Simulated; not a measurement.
# Si: normal modes and further scans

The task, for Si: get the zone-centre phonons and freeze in mode 4 at growing amplitude.

Method: DFT LDA, scalar-relativistic, plane waves, PAW.

1 further run of the same task is left out (set aside as unsound or not needed). Runs told in other sessions of the task aren't counted.

### 1 The structure to begin with

Symmetry: I4/mmm, No. 139, tetragonal system. The conventional cell has a = 6.603 Å, b = 6.603 Å, c = 3.817 Å, α = 90.00°, β = 90.00°, γ = 90.00°. Si (site symmetry m2m) is surrounded by 4 Si at 2.33 to 2.36 Å.

Coordinates:

```cif
data_structure
_symmetry_space_group_name_H-M 'P 1'
_symmetry_Int_Tables_number 1
_cell_length_a 5.0437
_cell_length_b 5.0437
_cell_length_c 5.0437
_cell_angle_alpha 98.231
_cell_angle_beta 98.231
_cell_angle_gamma 135.535
_cell_volume 83.19
loop_
_atom_site_label
_atom_site_type_symbol
_atom_site_fract_x
_atom_site_fract_y
_atom_site_fract_z
_atom_site_occupancy
Si1 Si 0.17884 0.17884 0.35769 1
Si2 Si 0.82116 0.82116 0.64231 1
Si3 Si 0.17884 0.82116 0.00000 1
Si4 Si 0.82116 0.17884 0.00000 1
```

It goes back to an entry of the Materials Project, which need not be the stable form.

This cell was relaxed beforehand with the same method: volume 20.80 Å³/atom, gap on the mesh 0.20 eV.

### 2 Zero of energy

The reference gives a free energy of -2434.1372 eV, pressure 0.02 GPa, largest force 0.005 eV/Å and gap on the mesh 0.20 eV. It was computed beforehand with the settings of the runs below.

### 3 Normal modes

The input, input.yaml:

```yaml
crystal:
  lattice:
    - [-3.3012718576, 3.3012718576, 1.9083649472]
    - [3.3012718576, -3.3012718576, 1.9083649472]
    - [3.3012718576, 3.3012718576, -1.9083649472]
  atoms:
    - { symbol: Si, position: [0.1788433299, 0.1788433299, 0.3576866598] }
    - { symbol: Si, position: [0.8211566701, 0.8211566701, 0.6423133402] }
    - { symbol: Si, position: [0.1788433299, 0.8211566701, 0.0] }
    - { symbol: Si, position: [0.8211566701, 0.1788433299, 0.0] }
basis:
  ecutwfc: 420
kpoints:
  mp_grid: { grid: [10, 10, 10] }
hamiltonian:
  xc: lda
scf:
  occupations: { method: gaussian, width: 0.03 }
output:
  eigenvalues: true
phonons:
  method: fd
  supercell: [1, 1, 1]
  amplitude: 0.02
  eigenvectors: true
  dielectric: false
```

Launch:

```
$ dft run input.yaml --threads 2 --pin off --max-ram 5120MiB --backend cpu --events-out ev --progress --plain --runs-dir out
```

Log, cut to the lines that bear on the results:

```text
Warning: RAYON_NUM_THREADS=2 ignored (pool sized by the plan → 2); use --threads N
[...]
Pseudopotentials: kind: paw
Pseudopotential: Si, paw, valence charge 4, recommended cutoff 420 eV (normal), Si.paw
Functional definition: SPW92
[...]
Crystal: 4 atoms, lattice volume = 83.192 Å³
Basis set: ecut = 420 eV, 1631 PW (Γ)
Bands: 12, of which v1, the nominal top of the filled ones, is band 8 counted from 1 (7 counted from 0)
Symmetry: 16 space group operations
k-points: 102 of 1000
[...]
SCF iter   1: F=—  HF=-2434.139624 eV  |F-HF|=—  |Δ(HF+E_count)|=         —  Δρ=3.50e-3  dr2=8.83e-3  ethr=1.77e-3  ⟨swp⟩=6.3  Hψ=9096  notcnv=0
[...]
WARN: the harmonic batch is taken at displacements of 0.01 Å and a dr2 threshold of 1.0e-9 eV from here on, in place of the typed 0.02 Å and 1.0e-9 eV, a step that its levels, its solves or its constants may not bear out (scf.occupations.method, Limitations)
[...]
Symmetry: 2 space group operations
[...]
the harmonic batch is solved at displacements of 0.005 Å and a dr2 threshold of 2.5e-10 eV too, to whose constants those of 0.01 Å and 1.0e-9 eV are held (scf.occupations.method, Limitations)
[...]
SCF iter   6: F=-2434.137080 eV  HF=-2434.137080 eV  |F-HF|=4.09e-12  |Δ(HF+E_count)|=  3.97e-10  Δρ=1.39e-7  dr2=1.27e-11  ethr=1.00e-12  ⟨swp⟩=3.5  Hψ=14091  notcnv=0
[...]
SCF converged after 7 iterations
Free energy (F): -2434.137246 eV
[...]
E sigma→0 (E₀):  -2434.137246 eV
Fermi energy:    5.971401 eV
[...]
--- Forces (eV/Å), atoms counted from 1 ---
  atom   1  Si    -0.00349844    -0.00349844     0.00000000
  atom   2  Si     0.00349844     0.00349844     0.00000000
  atom   3  Si     0.00349844    -0.00349844    -0.00000000
  atom   4  Si    -0.00349844     0.00349844    -0.00000000
[...]
--- Band table (eV; the first three rows and the last of 102) ---
  k-point 0: bands = ["-6.3295", "-2.0131", "0.2340", "0.2340", "2.0190", "4.3583", "4.3583", "5.3019", "7.2415", "7.4254", "7.4254", "8.1251"]
[...]
--- Phonons: 3 displaced members + reference (amplitude 0.005 Å, Σ member SCF iterations 20) ---
  symmetry images taken by loose's conditions (phonons.symmetry_images: auto; settled by the asymmetry read); asymmetry of the core-correction force 8.6e-8 eV/Å at the most on a site, 2.7e-7 eV/Å summed over every site of the supercell
  ASR residual: 1.928e-4 → 0.000e0 eV/Å²; symmetrization residual: 6.867e-5 eV/Å²
  largest component of a force at the reference: 3.5e-3 eV/Å
  ASR residual per site (eV/Å²): 1.93e-4 1.93e-4 1.93e-4 1.93e-4
  Γ frequencies (cm⁻¹): 0.00 0.00 0.00 135.03 196.61 397.67 397.67 404.81 415.96 496.81 496.81 537.90
  density of states and harmonic sums: on the 19×19×13 q-mesh, interpolated from the force constants of a 1×1×1 supercell (no non-analytic term)
  largest difference from the sums on the solved wave vectors: F 3.92e-1 eV, S 6.51e-4 and C_V 2.58e-4 eV/K
[...]
```

Run time: 98 s. Hardware: 2 threads of Intel Xeon Platinum 8375C at 2.90GHz (Ice Lake), shared host; peak memory 0.66 GiB.

The modes, lowest first (cm⁻¹, without the LO–TO term): 1: 0, 2: 0, 3: 0, 4: 135, 5: 197, 6: 398, 7: 398, 8: 405, 9: 416, 10: 497, 11: 497, 12: 538. Three modes near zero are the rigid translations.

### 4 Setting up a frozen normal mode

Mode 4 of the phonon run on this cell, counted from the lowest, is frozen in: each atom moves by x times its row below, so x is the largest displacement.

```
atom     ux     uy      uz
 Si1  0.000  0.000  -1.000
 Si2  0.000  0.000  -1.000
 Si3  0.000  0.000   1.000
 Si4  0.000  0.000   1.000
```

### 5 At x = -0.300 Å

The input, input.yaml:

```yaml
crystal:
  lattice:
    - [-3.3012718576, 3.3012718576, 1.9083649472]
    - [3.3012718576, -3.3012718576, 1.9083649472]
    - [3.3012718576, 3.3012718576, -1.9083649472]
  atoms:
    - { symbol: Si, position: [0.2574446479, 0.2574446479, 0.3576866598] }
    - { symbol: Si, position: [0.899757988, 0.899757988, 0.6423133402] }
    - { symbol: Si, position: [0.100242012, 0.7425553521, 0.0] }
    - { symbol: Si, position: [0.7425553521, 0.100242012, 0.0] }
basis:
  ecutwfc: 420
kpoints:
  mp_grid: { grid: [10, 10, 10] }
hamiltonian:
  xc: lda
scf:
  occupations: { method: gaussian, width: 0.03 }
output:
  forces: true
  stress: true
  eigenvalues: true
```

Launch:

```
$ dft run input.yaml --threads 2 --pin off --max-ram 5120MiB --backend cpu --events-out ev --progress --plain --runs-dir out
```

Log, cut to the lines that bear on the results:

```text
Warning: RAYON_NUM_THREADS=2 ignored (pool sized by the plan → 2); use --threads N
[...]
Pseudopotentials: kind: paw
Pseudopotential: Si, paw, valence charge 4, recommended cutoff 420 eV (normal), Si.paw
Functional definition: SPW92
[...]
Crystal: 4 atoms, lattice volume = 83.192 Å³
Basis set: ecut = 420 eV, 1631 PW (Γ)
Bands: 12, of which v1, the nominal top of the filled ones, is band 8 counted from 1 (7 counted from 0)
Symmetry: 8 space group operations
Space group: I-42m (ITA 121), of the structure as read, at distance tolerance 4.4e-5 Å
k-points: 102 of 1000 (time reversal used)
[...]
SCF iter   1: F=—  HF=-2433.713974 eV  |F-HF|=—  |Δ(HF+E_count)|=         —  Δρ=3.64e-3  dr2=7.43e-3  ethr=1.77e-3  ⟨swp⟩=6.4  Hψ=9194  notcnv=0
[...]
SCF iter   6: F=-2433.712369 eV  HF=-2433.712369 eV  |F-HF|=1.17e-9  |Δ(HF+E_count)|=   9.93e-9  Δρ=2.30e-6  dr2=2.11e-9  ethr=1.73e-10  ⟨swp⟩=2.3  Hψ=4586  notcnv=0
[...]
SCF converged after 6 iterations
Free energy (F): -2433.712369 eV
[...]
E sigma→0 (E₀):  -2433.712290 eV
Entropy (-TS):   -0.000157 eV (-0.039 meV/atom)
Fermi energy:    5.937561 eV
[...]
--- Forces (eV/Å), atoms counted from 1 ---
  atom   1  Si    -0.44942183    -0.44942183    -0.77496079
  atom   2  Si     0.44942183     0.44942183    -0.77496079
  atom   3  Si     0.44942183    -0.44942183     0.77496079
  atom   4  Si    -0.44942183     0.44942183     0.77496079
[...]
--- Stress (GPa, compression-positive) ---
       -3.253758      -0.000000       0.000000
       -0.000000      -3.253758       0.000000
        0.000000       0.000000      -1.984961
  P = ⅓ Tr σ = -2.8308 GPa (-28.308 kbar)
--- Band table (eV; the first three rows and the last of 102) ---
  k-point 0: bands = ["-6.2457", "-2.0665", "0.4410", "0.4410", "2.2914", "4.3313", "4.3313", "5.7390", "7.2623", "7.2623", "7.3340", "8.1153"]
[...]
```

Wall time 4.7 s (2 threads of Intel Xeon Platinum 8375C at 2.90GHz (Ice Lake), shared host); peak memory 0.46 GiB.

### 6 At x = 0.225 Å

The input, input.yaml:

```yaml
crystal:
  lattice:
    - [-3.3012718576, 3.3012718576, 1.9083649472]
    - [3.3012718576, -3.3012718576, 1.9083649472]
    - [3.3012718576, 3.3012718576, -1.9083649472]
  atoms:
    - { symbol: Si, position: [0.1198923415, 0.1198923415, 0.3576866598] }
    - { symbol: Si, position: [0.7622056816, 0.7622056816, 0.6423133402] }
    - { symbol: Si, position: [0.2377943184, 0.8801076585, 0.0] }
    - { symbol: Si, position: [0.8801076585, 0.2377943184, 0.0] }
basis:
  ecutwfc: 420
kpoints:
  mp_grid: { grid: [10, 10, 10] }
hamiltonian:
  xc: lda
scf:
  occupations: { method: gaussian, width: 0.03 }
output:
  forces: true
  stress: true
  eigenvalues: true
```

Launch:

```
$ dft run input.yaml --threads 2 --pin off --max-ram 5120MiB --backend cpu --events-out ev --progress --plain --runs-dir out
```

Log, cut to the lines that bear on the results:

```text
[...]
SCF converged after 6 iterations
Free energy (F): -2433.911338 eV
[...]
E sigma→0 (E₀):  -2433.911243 eV
Entropy (-TS):   -0.000189 eV (-0.047 meV/atom)
Fermi energy:    5.966956 eV
[...]
--- Forces (eV/Å), atoms counted from 1 ---
  atom   1  Si    -0.28518131    -0.28518131     0.54795125
  atom   2  Si     0.28518131     0.28518131     0.54795125
  atom   3  Si     0.28518131    -0.28518131    -0.54795125
  atom   4  Si    -0.28518131     0.28518131    -0.54795125
[...]
--- Stress (GPa, compression-positive) ---
       -2.109023       0.000000       0.000000
       -0.000000      -2.109023      -0.000000
        0.000000      -0.000000      -1.013920
  P = ⅓ Tr σ = -1.7440 GPa (-17.440 kbar)
--- Band table (eV; the first three rows and the last of 102) ---
  k-point 0: bands = ["-6.2802", "-2.0451", "0.3548", "0.3548", "2.1747", "4.3420", "4.3420", "5.5546", "7.2967", "7.3353", "7.3353", "8.1166"]
[...]
```

Run time: 4.6 s. Hardware: 2 threads of Intel Xeon Platinum 8375C at 2.90GHz (Ice Lake), shared host; peak memory 0.46 GiB.

### 7 Point x = -0.150 Å

The input, input.yaml:

```yaml
crystal:
  lattice:
    - [-3.3012718576, 3.3012718576, 1.9083649472]
    - [3.3012718576, -3.3012718576, 1.9083649472]
    - [3.3012718576, 3.3012718576, -1.9083649472]
  atoms:
    - { symbol: Si, position: [0.2181439889, 0.2181439889, 0.3576866598] }
    - { symbol: Si, position: [0.8604573291, 0.8604573291, 0.6423133402] }
    - { symbol: Si, position: [0.1395426709, 0.7818560111, 0.0] }
    - { symbol: Si, position: [0.7818560111, 0.1395426709, 0.0] }
basis:
  ecutwfc: 420
kpoints:
  mp_grid: { grid: [10, 10, 10] }
hamiltonian:
  xc: lda
scf:
  occupations: { method: gaussian, width: 0.03 }
output:
  forces: true
  stress: true
  eigenvalues: true
```

Launch:

```
$ dft run input.yaml --threads 2 --pin off --max-ram 5120MiB --backend cpu --events-out ev --progress --plain --runs-dir out
```

Log, cut to the lines that bear on the results:

```text
Warning: RAYON_NUM_THREADS=2 ignored (pool sized by the plan → 2); use --threads N
[...]
Pseudopotentials: kind: paw
Pseudopotential: Si, paw, valence charge 4, recommended cutoff 420 eV (normal), Si.paw
Functional definition: SPW92
[...]
Crystal: 4 atoms, lattice volume = 83.192 Å³
Basis set: ecut = 420 eV, 1631 PW (Γ)
Bands: 12, of which v1, the nominal top of the filled ones, is band 8 counted from 1 (7 counted from 0)
Symmetry: 8 space group operations
Space group: I-42m (ITA 121), of the structure as read, at distance tolerance 4.4e-5 Å
k-points: 102 of 1000 (time reversal used)
[...]
SCF iter   1: F=—  HF=-2434.045189 eV  |F-HF|=—  |Δ(HF+E_count)|=         —  Δρ=3.50e-3  dr2=7.89e-3  ethr=1.77e-3  ⟨swp⟩=6.3  Hψ=9124  notcnv=0
[...]
SCF iter   6: F=-2434.043217 eV  HF=-2434.043217 eV  |F-HF|=6.59e-10  |Δ(HF+E_count)|=  9.78e-10  Δρ=2.01e-6  dr2=1.70e-9  ethr=3.06e-10  ⟨swp⟩=2.3  Hψ=4638  notcnv=0
[...]
SCF converged after 6 iterations
Free energy (F): -2434.043217 eV
[...]
E sigma→0 (E₀):  -2434.043195 eV
Entropy (-TS):   -0.000044 eV (-0.011 meV/atom)
Fermi energy:    5.987124 eV
[...]
--- Forces (eV/Å), atoms counted from 1 ---
  atom   1  Si    -0.13878490    -0.13878490    -0.33484345
  atom   2  Si     0.13878490     0.13878490    -0.33484345
  atom   3  Si     0.13878490    -0.13878490     0.33484345
  atom   4  Si    -0.13878490     0.13878490     0.33484345
[...]
--- Stress (GPa, compression-positive) ---
       -1.006645       0.000000       0.000000
        0.000000      -1.006645      -0.000000
        0.000000      -0.000000      -0.410154
  P = ⅓ Tr σ = -0.8078 GPa (-8.078 kbar)
--- Band table (eV; the first three rows and the last of 102) ---
  k-point 0: bands = ["-6.3068", "-2.0279", "0.2893", "0.2893", "2.0889", "4.3507", "4.3507", "5.4168", "7.2669", "7.3863", "7.3863", "8.1203"]
[...]
```

Wall time 5 s (2 threads of Intel Xeon Platinum 8375C at 2.90GHz (Ice Lake), shared host); peak memory 0.46 GiB.

### 8 At x = 0.075 Å

The input, input.yaml:

```yaml
crystal:
  lattice:
    - [-3.3012718576, 3.3012718576, 1.9083649472]
    - [3.3012718576, -3.3012718576, 1.9083649472]
    - [3.3012718576, 3.3012718576, -1.9083649472]
  atoms:
    - { symbol: Si, position: [0.1591930004, 0.1591930004, 0.3576866598] }
    - { symbol: Si, position: [0.8015063406, 0.8015063406, 0.6423133402] }
    - { symbol: Si, position: [0.1984936594, 0.8408069996, 0.0] }
    - { symbol: Si, position: [0.8408069996, 0.1984936594, 0.0] }
basis:
  ecutwfc: 420
kpoints:
  mp_grid: { grid: [10, 10, 10] }
hamiltonian:
  xc: lda
scf:
  occupations: { method: gaussian, width: 0.03 }
output:
  forces: true
  stress: true
  eigenvalues: true
  write_density: true
  write_potential: true
  elf: true
  volumetric_format: npy
```

Launch:

```
$ dft run input.yaml --threads 2 --pin off --max-ram 5120MiB --backend cpu --events-out ev --progress --plain --runs-dir out
```

Log, cut to the lines that bear on the results:

```text
[...]
SCF converged after 6 iterations
Free energy (F): -2434.115241 eV
[...]
E sigma→0 (E₀):  -2434.115241 eV
Entropy (-TS):   -0.000000 eV (-0.000 meV/atom)
Fermi energy:    5.975940 eV
[...]
--- Forces (eV/Å), atoms counted from 1 ---
  atom   1  Si    -0.04026156    -0.04026156     0.15112745
  atom   2  Si     0.04026156     0.04026156     0.15112745
  atom   3  Si     0.04026156    -0.04026156    -0.15112745
  atom   4  Si    -0.04026156     0.04026156    -0.15112745
[...]
--- Stress (GPa, compression-positive) ---
       -0.251971       0.000000       0.000000
        0.000000      -0.251971      -0.000000
        0.000000      -0.000000      -0.108224
  P = ⅓ Tr σ = -0.2041 GPa (-2.041 kbar)
--- Band table (eV; the first three rows and the last of 102) ---
  k-point 0: bands = ["-6.3240", "-2.0175", "0.2478", "0.2478", "2.0363", "4.3558", "4.3558", "5.3307", "7.2479", "7.4154", "7.4154", "8.1235"]
[...]
```

Run time: 6.1 s. Hardware: 2 threads of Intel Xeon Platinum 8375C at 2.90GHz (Ice Lake), shared host; peak memory 0.47 GiB.

The maps below are laid out on this run's own conventional cell (a, b, c = 6.603, 6.603, 3.817 Å).

Density in a lattice plane of the grid's cell (edges 6.60 and 3.82 Å, at 0.179 of the third edge), which holds Si.

Values in e/Å³, 6 rows by 12 columns:
```
0.31 0.36 0.33 0.45 0.26 0.09 0.05 0.10 0.27 0.47 0.38 0.33
0.09 0.14 0.29 0.38 0.28 0.16 0.12 0.17 0.28 0.34 0.23 0.11
0.04 0.06 0.16 0.28 0.26 0.21 0.18 0.21 0.26 0.28 0.16 0.06
0.09 0.11 0.23 0.34 0.28 0.17 0.12 0.16 0.28 0.38 0.29 0.14
0.31 0.33 0.38 0.47 0.27 0.10 0.05 0.09 0.26 0.45 0.33 0.36
0.54 0.46 0.07 0.23 0.24 0.07 0.03 0.07 0.24 0.23 0.07 0.46
```
Columns run along the first of these edges and rows up along the second, over one cell in 12 and 6 even steps from the bottom left corner. Atoms in the plane (fractional): Si at (0.18, 0.98), Si at (0.82, 0.02).

ELF in the same plane.

Values, 6 rows by 12 columns:
```
0.80 0.65 0.47 0.77 0.71 0.26 0.10 0.33 0.76 0.84 0.57 0.64
0.23 0.43 0.77 0.88 0.75 0.49 0.49 0.52 0.72 0.82 0.64 0.29
0.03 0.12 0.44 0.61 0.50 0.61 0.74 0.61 0.50 0.61 0.44 0.12
0.23 0.29 0.64 0.82 0.72 0.52 0.49 0.49 0.75 0.88 0.77 0.43
0.80 0.64 0.57 0.84 0.76 0.33 0.10 0.26 0.71 0.77 0.47 0.65
0.94 0.73 0.41 0.26 0.50 0.17 0.03 0.17 0.50 0.26 0.41 0.73
```
Columns run along the first of these edges and rows up along the second, over one cell in 12 and 6 even steps from the bottom left corner. Atoms in the plane (fractional): Si at (0.18, 0.98), Si at (0.82, 0.02).

Both are smooth fields of the valence electrons: close to the nuclei they are not physical.

The highest ELF values outside the cores: 0.95 on the Si–Si line, 1.0 Å from Si.

### 9 Point x = 0.263 Å

The input, input.yaml:

```yaml
crystal:
  lattice:
    - [-3.3012718576, 3.3012718576, 1.9083649472]
    - [3.3012718576, -3.3012718576, 1.9083649472]
    - [3.3012718576, 3.3012718576, -1.9083649472]
  atoms:
    - { symbol: Si, position: [0.1100671767, 0.1100671767, 0.3576866598] }
    - { symbol: Si, position: [0.7523805169, 0.7523805169, 0.6423133402] }
    - { symbol: Si, position: [0.2476194831, 0.8899328233, 0.0] }
    - { symbol: Si, position: [0.8899328233, 0.2476194831, 0.0] }
basis:
  ecutwfc: 420
kpoints:
  mp_grid: { grid: [10, 10, 10] }
hamiltonian:
  xc: lda
scf:
  occupations: { method: gaussian, width: 0.03 }
output:
  forces: true
  stress: true
  eigenvalues: true
```

Launch:

```
$ dft run input.yaml --threads 2 --pin off --max-ram 5120MiB --backend cpu --events-out ev --progress --plain --runs-dir out
```

Log, cut to the lines that bear on the results:

```text
[...]
SCF converged after 6 iterations
Free energy (F): -2433.820439 eV
[...]
E sigma→0 (E₀):  -2433.820366 eV
Entropy (-TS):   -0.000146 eV (-0.037 meV/atom)
Fermi energy:    5.936761 eV
[...]
--- Forces (eV/Å), atoms counted from 1 ---
  atom   1  Si    -0.36718195    -0.36718195     0.66539040
  atom   2  Si     0.36718195     0.36718195     0.66539040
  atom   3  Si     0.36718195    -0.36718195    -0.66539040
  atom   4  Si    -0.36718195     0.36718195    -0.66539040
[...]
--- Stress (GPa, compression-positive) ---
       -2.694638       0.000000       0.000000
       -0.000000      -2.694638      -0.000000
        0.000000      -0.000000      -1.436331
  P = ⅓ Tr σ = -2.2752 GPa (-22.752 kbar)
--- Band table (eV; the first three rows and the last of 102) ---
  k-point 0: bands = ["-6.2632", "-2.0549", "0.3966", "0.3966", "2.2301", "4.3372", "4.3372", "5.6428", "7.3023", "7.3023", "7.3144", "8.1156"]
[...]
```

It took 4.8 s on 2 threads of Intel Xeon Platinum 8375C at 2.90GHz (Ice Lake), shared host; peak memory 0.46 GiB.

### 10 At x = 0.188 Å

The input, input.yaml:

```yaml
crystal:
  lattice:
    - [-3.3012718576, 3.3012718576, 1.9083649472]
    - [3.3012718576, -3.3012718576, 1.9083649472]
    - [3.3012718576, 3.3012718576, -1.9083649472]
  atoms:
    - { symbol: Si, position: [0.1297175062, 0.1297175062, 0.3576866598] }
    - { symbol: Si, position: [0.7720308463, 0.7720308463, 0.6423133402] }
    - { symbol: Si, position: [0.2279691537, 0.8702824938, 0.0] }
    - { symbol: Si, position: [0.8702824938, 0.2279691537, 0.0] }
basis:
  ecutwfc: 420
kpoints:
  mp_grid: { grid: [10, 10, 10] }
hamiltonian:
  xc: lda
scf:
  occupations: { method: gaussian, width: 0.03 }
output:
  forces: true
  stress: true
  eigenvalues: true
```

Launch:

```
$ dft run input.yaml --threads 2 --pin off --max-ram 5120MiB --backend cpu --events-out ev --progress --plain --runs-dir out
```

Log, cut to the lines that bear on the results:

```text
[...]
SCF converged after 6 iterations
Free energy (F): -2433.985317 eV
[...]
E sigma→0 (E₀):  -2433.985259 eV
Entropy (-TS):   -0.000116 eV (-0.029 meV/atom)
Fermi energy:    5.981750 eV
[...]
--- Forces (eV/Å), atoms counted from 1 ---
  atom   1  Si    -0.20698842    -0.20698842     0.43841616
  atom   2  Si     0.20698842     0.20698842     0.43841616
  atom   3  Si     0.20698842    -0.20698842    -0.43841616
  atom   4  Si    -0.20698842     0.20698842    -0.43841616
[...]
--- Stress (GPa, compression-positive) ---
       -1.523663       0.000000       0.000000
        0.000000      -1.523663      -0.000000
        0.000000      -0.000000      -0.672916
  P = ⅓ Tr σ = -1.2401 GPa (-12.401 kbar)
--- Band table (eV; the first three rows and the last of 102) ---
  k-point 0: bands = ["-6.2945", "-2.0357", "0.3193", "0.3193", "2.1277", "4.3468", "4.3468", "5.4796", "7.2806", "7.3637", "7.3637", "8.1184"]
[...]
```

Wall time 4.7 s (2 threads of Intel Xeon Platinum 8375C at 2.90GHz (Ice Lake), shared host); peak memory 0.46 GiB.

(Part 1 of 2 ends here.)
